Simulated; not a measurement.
# GaNa+ (quartet): correlated methods under varied settings at distance Ga1–Na2 = 3.084 Å

Aim: run GaNa+ (quartet) at one geometry under a spread of methods and options, and see what each costs and gives.

The runs use an electronic-structure code, Gaussian basis; the settings change from run to run.

48 further runs of the same task are left out: 15 for a known fault of the program, 29 that didn't finish, 4 set aside as unsound or not needed. Runs told in other sessions of the task aren't counted.

## Step 1: The geometry

The geometry derives from a PBE0/def2-TZVP stationary point (not a proven minimum). One bond is set to the value named and the two fragments are kept rigid. No spin-orbit coupling is included. The filled d shell of Ga may be among the frozen orbitals whatever the setting's name suggests.

2 atoms, charge 1, spin multiplicity 4.

Atoms are counted from 1 here; the program's logs count them from 0.

No contacts short enough for the rule that draws bonds.

## Step 2: CASSCF(3,5)/6-31G*

in.yaml

```yaml
crystal:
  periodic: [false, false, false]
  atoms:
    - {symbol: Ga, position_ang: [0.000000, 0.000000, 0.000000]}
    - {symbol: Na, position_ang: [0.000000, 0.000000, 3.084000]}
basis:
  gaussian: {orbitals: "6-31G*", point_charges: [{charge: -0.50, position_ang: [3.971, -0.742, -0.166]}]}
total_charge: 1
magnetization: {spin_polarized: false, initial_magnetization: 3}
correlation: {active_space: {window: {electrons: 3, orbitals: 5}, states: [{multiplicity: 4, weights: [1, 0.5, 1, 1]}]}}
```

Run with:

```console
$ dft run in.yaml --threads 1 --pin off --events-out ev --progress --plain --max-ram 2393MiB
```

The program printed:

```text
Functional definition: HF
  name "HF"
  cite "Fock, Z. Phys. 61, 126 (1930) doi:10.1007/BF01340294"
  parent pbe
  exchange = exact_x
  correlation = 0
801 factors; integrals over basis functions are off by at most 9.5e-8 eV
mean field evaluation 1: about -56723.2558 eV, gradient 5.5e0 eV
mean field evaluation 2: about -56723.2675 eV, gradient 5.5e0 eV
mean field evaluation 4: about -56723.8781 eV, gradient 5.0e-1 eV
mean field evaluation 8: about -56723.8817 eV, gradient 2.3e-1 eV
mean field evaluation 16: about -56723.7335 eV, gradient 2.4e0 eV
mean field evaluation 32: about -56723.7966 eV, gradient 1.2e0 eV
mean field evaluation 64: about -56723.7382 eV, gradient 2.6e-1 eV
mean field -56723.88323338 eV, -2084.5642599978 hartree, gradient 1.1e-6 eV, S^2 3.750000; 8 other end points of the search recorded, 0 dependent functions left out
reference -56723.88323338 eV, -2084.5642599978 hartree; 22, 19 occupied and 32, 35 virtual orbitals, 801 factors
state -56723.82083741 eV, -2084.5619669880 hartree
state -56723.61425990 eV, -2084.5543754047 hartree
state -56722.82318668 eV, -2084.5253040000 hartree
state -56720.68762605 eV, -2084.4468235944 hartree
Total energy: -56722.61108003 eV, -2084.5175092242 hartree
```

Wall time 2.9 s (1 thread of Arm Neoverse V1, shared host).

From the report: 10 determinants; active occupations (of the averaged states) 1.00, 0.71, 0.57, 0.43, 0.29.

## Step 3: BCCD on UHF/6-31G*

in.yaml

```yaml
crystal:
  periodic: [false, false, false]
  atoms:
    - {symbol: Ga, position_ang: [0.000000, 0.000000, 0.000000]}
    - {symbol: Na, position_ang: [0.000000, 0.000000, 3.084000]}
basis:
  gaussian: {orbitals: "6-31G*"}
total_charge: 1
magnetization: {spin_polarized: true, initial_magnetization: 3}
correlation: {method: bccd, electrons: outside_noble_gas, diis_vectors: 12}
```

Launched as before.

The program printed:

```text
Functional definition: HF
  name "HF"
  cite "Fock, Z. Phys. 61, 126 (1930) doi:10.1007/BF01340294"
  parent pbe
  exchange = exact_x
  correlation = 0
470 factors; integrals over basis functions are off by at most 1.1e-3 eV
mean field evaluation 1: about -56721.9214 eV, gradient 4.9e0 eV
mean field evaluation 2: about -56721.9338 eV, gradient 4.9e0 eV
mean field evaluation 4: about -56722.3122 eV, gradient 1.1e0 eV
mean field evaluation 8: about -56722.3426 eV, gradient 2.5e-3 eV
mean field evaluation 16: about -56722.3220 eV, gradient 2.1e-1 eV
mean field evaluation 32: about -56721.5659 eV, gradient 9.1e-7 eV
mean field evaluation 64: about -56721.7340 eV, gradient 1.1e0 eV
mean field evaluation 96: about -56721.5634 eV, gradient 2.9e-1 eV
mean field evaluation 128: about -56722.3426 eV, gradient 2.2e-2 eV
mean field evaluation 160: about -56721.4244 eV, gradient 5.1e0 eV
mean field evaluation 192: about -56718.9426 eV, gradient 1.3e-1 eV
mean field -56722.34261695 eV, -2084.5076433882 hartree, gradient 3.9e-6 eV, S^2 3.752349; 10 other end points of the search recorded, 0 dependent functions left out
determinant -56722.34261695 eV, -2084.5076433882 hartree, with singles and doubles -56722.59827481 eV, -2084.5170386412 hartree
determinant -56721.56589754 eV, -2084.4790994765 hartree, with singles and doubles -56721.82044634 eV, -2084.4884539721 hartree
determinant -56718.94167522 eV, -2084.3826610847 hartree, with singles and doubles -56719.10586717 eV, -2084.3886950277 hartree
19 core orbitals not correlated: weight in the atoms' cores, before any rotation towards them, 1.000 or more for the frozen orbitals, at most 0.000 for the correlated occupied ones
reference -56722.34261695 eV, -2084.5076433882 hartree; 3, 0 occupied and 32, 35 virtual orbitals, 470 factors
second order -0.17030365 eV of doubles, -0.00000000 eV of singles
cycle   1  -0.25782426 eV  change   -1.1e-2 eV  update   6.4e-3
cycle   2  -0.25947090 eV  change   -1.6e-3 eV  update   2.2e-3
cycle   3  -0.25986700 eV  change   -4.0e-4 eV  update   4.0e-4
cycle   4  -0.25990750 eV  change   -4.0e-5 eV  update   9.7e-5
cycle   5  -0.25989987 eV  change    7.6e-6 eV  update   1.9e-5
cycle   6  -0.25989824 eV  change    1.6e-6 eV  update   3.9e-6
cycle   7  -0.25989819 eV  change    4.1e-8 eV  update   1.0e-6
Total energy: -56722.60251514 eV, -2084.5171944706 hartree
```

It took 3 s on 1 thread of Arm Neoverse V1, shared host.

From the report: ⟨S²⟩ of the determinant 3.752 (pure quartet: 3.75); correlation -0.2599 eV; largest double amplitude 0.03.

## Step 4: CCSD on ROHF/cc-pVTZ

in.yaml

```yaml
crystal:
  periodic: [false, false, false]
  atoms:
    - {symbol: Ga, position_ang: [0.000000, 0.000000, 0.000000]}
    - {symbol: Na, position_ang: [0.000000, 0.000000, 3.084000]}
basis:
  gaussian: {orbitals: cc-pVTZ}
total_charge: 1
magnetization: {spin_polarized: false, initial_magnetization: 3}
correlation: {method: ccsd, electrons: outside_noble_gas}
```

The command is unchanged.

The program printed:

```text
Functional definition: HF
  name "HF"
  cite "Fock, Z. Phys. 61, 126 (1930) doi:10.1007/BF01340294"
  parent pbe
  exchange = exact_x
  correlation = 0
483 factors; integrals over basis functions are off by at most 1.2e-3 eV
mean field evaluation 1: about -56730.7975 eV, gradient 4.9e0 eV
mean field evaluation 2: about -56730.8170 eV, gradient 4.9e0 eV
mean field evaluation 4: about -56731.3636 eV, gradient 1.7e0 eV
mean field evaluation 8: about -56731.3890 eV, gradient 2.7e-1 eV
mean field evaluation 16: about -56731.3269 eV, gradient 1.6e0 eV
mean field evaluation 32: about -56729.3349 eV, gradient 6.4e0 eV
mean field evaluation 64: about -56731.3878 eV, gradient 3.5e-1 eV
mean field evaluation 96: about -56730.0509 eV, gradient 6.4e0 eV
mean field evaluation 128: about -56730.6126 eV, gradient 4.9e-4 eV
mean field evaluation 160: about -56728.0099 eV, gradient 8.2e-1 eV
mean field evaluation 192: about -56726.3989 eV, gradient 1.8e-1 eV
mean field evaluation 224: about -56726.3979 eV, gradient 2.7e-3 eV
mean field evaluation 256: about -56727.2879 eV, gradient 5.7e-1 eV
mean field evaluation 288: about -56731.2884 eV, gradient 2.0e0 eV
mean field evaluation 320: about -56727.5576 eV, gradient 4.7e0 eV
mean field -56731.38997496 eV, -2084.8401276627 hartree, gradient 2.9e-6 eV, S^2 3.750000; 11 other end points of the search recorded, 0 dependent functions left out
mean field evaluation 352: about -56731.4315 eV, gradient 1.3e-4 eV
mean field evaluation 384: about -56731.4256 eV, gradient 2.2e-1 eV
determinant -56731.38997496 eV, -2084.8401276627 hartree, with singles and doubles -56731.70729045 eV, -2084.8517887919 hartree
determinant -56730.61259073 eV, -2084.8115593190 hartree, with singles and doubles -56730.94343356 eV, -2084.8237175688 hartree
determinant -56728.00757947 eV, -2084.7158269209 hartree, with singles and doubles -56728.20133009 eV, -2084.7229471250 hartree
19 core orbitals not correlated: weight in the atoms' cores, before any rotation towards them, 1.000 or more for the frozen orbitals, at most 0.000 for the correlated occupied ones
reference -56731.38997496 eV, -2084.8401276627 hartree; 3, 0 occupied and 55, 58 virtual orbitals, 483 factors
second order -0.21679161 eV of doubles, -0.00000095 eV of singles
cycle   1  -0.32138436 eV  change   -4.3e-2 eV  update   9.9e-3
cycle   2  -0.32512230 eV  change   -3.7e-3 eV  update   3.2e-3
cycle   3  -0.32616574 eV  change   -1.0e-3 eV  update   5.6e-4
cycle   4  -0.32627739 eV  change   -1.1e-4 eV  update   1.2e-4
cycle   5  -0.32627712 eV  change    2.7e-7 eV  update   3.0e-5
cycle   6  -0.32627380 eV  change    3.3e-6 eV  update   7.6e-6
cycle   7  -0.32627310 eV  change    7.1e-7 eV  update   1.6e-6
Total energy: -56731.71624806 eV, -2084.8521179778 hartree
```

Wall time 7.5 s (1 thread of Arm Neoverse V1, shared host).

From the report: correlation -0.3263 eV; T1 0.004; largest double amplitude 0.03.

## Step 5: CCSDT on ROHF/6-31G

in.yaml

```yaml
crystal:
  periodic: [false, false, false]
  atoms:
    - {symbol: Ga, position_ang: [0.000000, 0.000000, 0.000000]}
    - {symbol: Na, position_ang: [0.000000, 0.000000, 3.084000]}
basis:
  gaussian: {orbitals: 6-31G}
total_charge: 1
magnetization: {spin_polarized: false, initial_magnetization: 3}
correlation: {method: ccsdt, electrons: outside_noble_gas}
scf: {lower_state_search: off}
```

The command is unchanged.

The program printed:

```text
Functional definition: HF
  name "HF"
  cite "Fock, Z. Phys. 61, 126 (1930) doi:10.1007/BF01340294"
  parent pbe
  exchange = exact_x
  correlation = 0
these checks for a lower state are left out or cut short: stability, starts, cluster_reference, orbital_swaps, neighbouring_geometries, increment
656 factors; integrals over basis functions are off by at most 6.1e-8 eV
mean field evaluation 1: about -56720.4400 eV, gradient 4.6e0 eV
mean field evaluation 2: about -56720.4615 eV, gradient 4.6e0 eV
mean field evaluation 4: about -56720.9706 eV, gradient 1.1e0 eV
mean field evaluation 8: about -56720.9839 eV, gradient 2.0e-1 eV
mean field -56720.98442854 eV, -2084.4577308849 hartree, gradient 6.3e-6 eV, S^2 3.750000; 0 other end points of the search recorded, 0 dependent functions left out
19 core orbitals not correlated: weight in the atoms' cores, before any rotation towards them, 1.000 or more for the frozen orbitals, at most 0.000 for the correlated occupied ones
reference -56720.98442854 eV, -2084.4577308849 hartree; 3, 0 occupied and 20, 23 virtual orbitals, 656 factors
second order -0.05365096 eV of doubles, -0.00000012 eV of singles
cycle   1  -0.07022216 eV  change   -1.7e-2 eV  update   1.5e-2
cycle   2  -0.08070394 eV  change   -1.0e-2 eV  update   7.0e-3
cycle   3  -0.08088198 eV  change   -1.8e-4 eV  update   1.4e-3
cycle   4  -0.08089414 eV  change   -1.2e-5 eV  update   2.5e-4
cycle   5  -0.08088325 eV  change    1.1e-5 eV  update   4.9e-5
cycle   6  -0.08088495 eV  change   -1.7e-6 eV  update   1.2e-5
cycle   7  -0.08088496 eV  change   -1.2e-8 eV  update   3.7e-6
cycle   8  -0.08088484 eV  change    1.2e-7 eV  update   6.1e-7
cycle   9  -0.08088489 eV  change   -5.1e-8 eV  update   1.6e-7
Total energy: -56721.06531344 eV, -2084.4607033500 hartree
Checks for a lower state left out: stability, starts, cluster_reference, orbital_swaps, neighbouring_geometries, increment
```

Run time: 1.1 s. Hardware: 1 thread of Arm Neoverse V1, shared host.

From the report: correlation -0.0809 eV; T1 0.006; largest double amplitude 0.02.

## Step 6: CCSDT on ROHF/x2c-TZVPPall

Edit in.yaml of step 5 so:

```diff
@@ -6,3 +6,3 @@
 basis:
-  gaussian: {orbitals: 6-31G}
+  gaussian: {orbitals: x2c-TZVPPall, point_charges: [{charge: 0.50, position_ang: [2.606, 0.303, -0.732]}]}
 total_charge: 1
@@ -10,2 +10,2 @@
 correlation: {method: ccsdt, electrons: outside_noble_gas}
-scf: {lower_state_search: off}
+scf: {omitted_lower_state_checks: [cluster_reference]}
```

Launched as before.

The program printed:

```text
Functional definition: HF
  name "HF"
  cite "Fock, Z. Phys. 61, 126 (1930) doi:10.1007/BF01340294"
  parent pbe
  exchange = exact_x
  correlation = 0
these checks for a lower state are left out or cut short: cluster_reference
952 factors; integrals over basis functions are off by at most 2.6e-7 eV
mean field evaluation 1: about -57249.4821 eV, gradient 6.4e0 eV
mean field evaluation 2: about -57249.4983 eV, gradient 6.4e0 eV
mean field evaluation 4: about -57250.0127 eV, gradient 7.1e-1 eV
mean field evaluation 8: about -57250.0157 eV, gradient 5.3e-2 eV
mean field evaluation 16: about -57249.9148 eV, gradient 2.1e0 eV
mean field evaluation 32: about -57249.4429 eV, gradient 3.3e0 eV
mean field evaluation 64: about -57249.0448 eV, gradient 4.6e-1 eV
mean field -57250.01576086 eV, -2103.8992737570 hartree, gradient 2.1e-6 eV, S^2 3.750000; 7 other end points of the search recorded, 0 dependent functions left out
19 core orbitals not correlated: weight in the atoms' cores, before any rotation towards them, 1.000 or more for the frozen orbitals, at most 0.000 for the correlated occupied ones
reference -57250.01576086 eV, -2103.8992737570 hartree; 3, 0 occupied and 58, 61 virtual orbitals, 952 factors
second order -0.21622371 eV of doubles, -0.00000125 eV of singles
cycle   1  -0.28385375 eV  change   -6.8e-2 eV  update   2.7e-2
cycle   2  -0.32434810 eV  change   -4.0e-2 eV  update   1.1e-2
cycle   3  -0.32529508 eV  change   -9.5e-4 eV  update   1.5e-3
cycle   4  -0.32537292 eV  change   -7.8e-5 eV  update   3.0e-4
cycle   5  -0.32530142 eV  change    7.1e-5 eV  update   7.4e-5
cycle   6  -0.32533603 eV  change   -3.5e-5 eV  update   2.2e-5
cycle   7  -0.32532754 eV  change    8.5e-6 eV  update   8.0e-6
cycle   8  -0.32532642 eV  change    1.1e-6 eV  update   2.5e-6
cycle   9  -0.32532818 eV  change   -1.8e-6 eV  update   7.7e-7
cycle  10  -0.32532763 eV  change    5.4e-7 eV  update   2.4e-7
cycle  11  -0.32532763 eV  change    1.3e-9 eV  update   6.2e-8
Total energy: -57250.34108849 eV, -2103.9112293270 hartree
Relativity: scalar
Checks for a lower state left out: cluster_reference
```

Wall time 23 s (1 thread of Arm Neoverse V1, shared host); peak memory 0.56 GiB.

From the report: correlation -0.3253 eV; T1 0.004; largest double amplitude 0.03.

## Step 7: All runs side by side

```tsv
level	correlated	functions	energy (eV)	time
CASSCF(3,5)/6-31G* (mean of several states, beside a point charge)		54	-56722.6111	2.9 s
BCCD on UHF/6-31G*	outside noble gas	54	-56722.6025	3 s
CCSD on ROHF/cc-pVTZ	outside noble gas	77	-56731.7162	7.5 s
CCSDT on ROHF/6-31G	outside noble gas	42	-56721.0653	1.1 s
CCSDT on ROHF/x2c-TZVPPall (beside a point charge)	outside noble gas	80	-57250.3411	23 s
```

## Step 8: Outcome

| quantity | value |
| --- | --- |
| runs | 5 |
| quickest | CCSDT on ROHF/6-31G, 1.1 s |
| slowest | CCSDT on ROHF/x2c-TZVPPall (beside a point charge), 23 s |

In words: Total energies in different bases, with other cores or another treatment of relativity can't be set against each other. «valence» and «outside noble gas» are the program's key words; the logs give how many orbitals each freezes, and for Ga to Kr the 3d shell needn't follow the word's plain sense. 
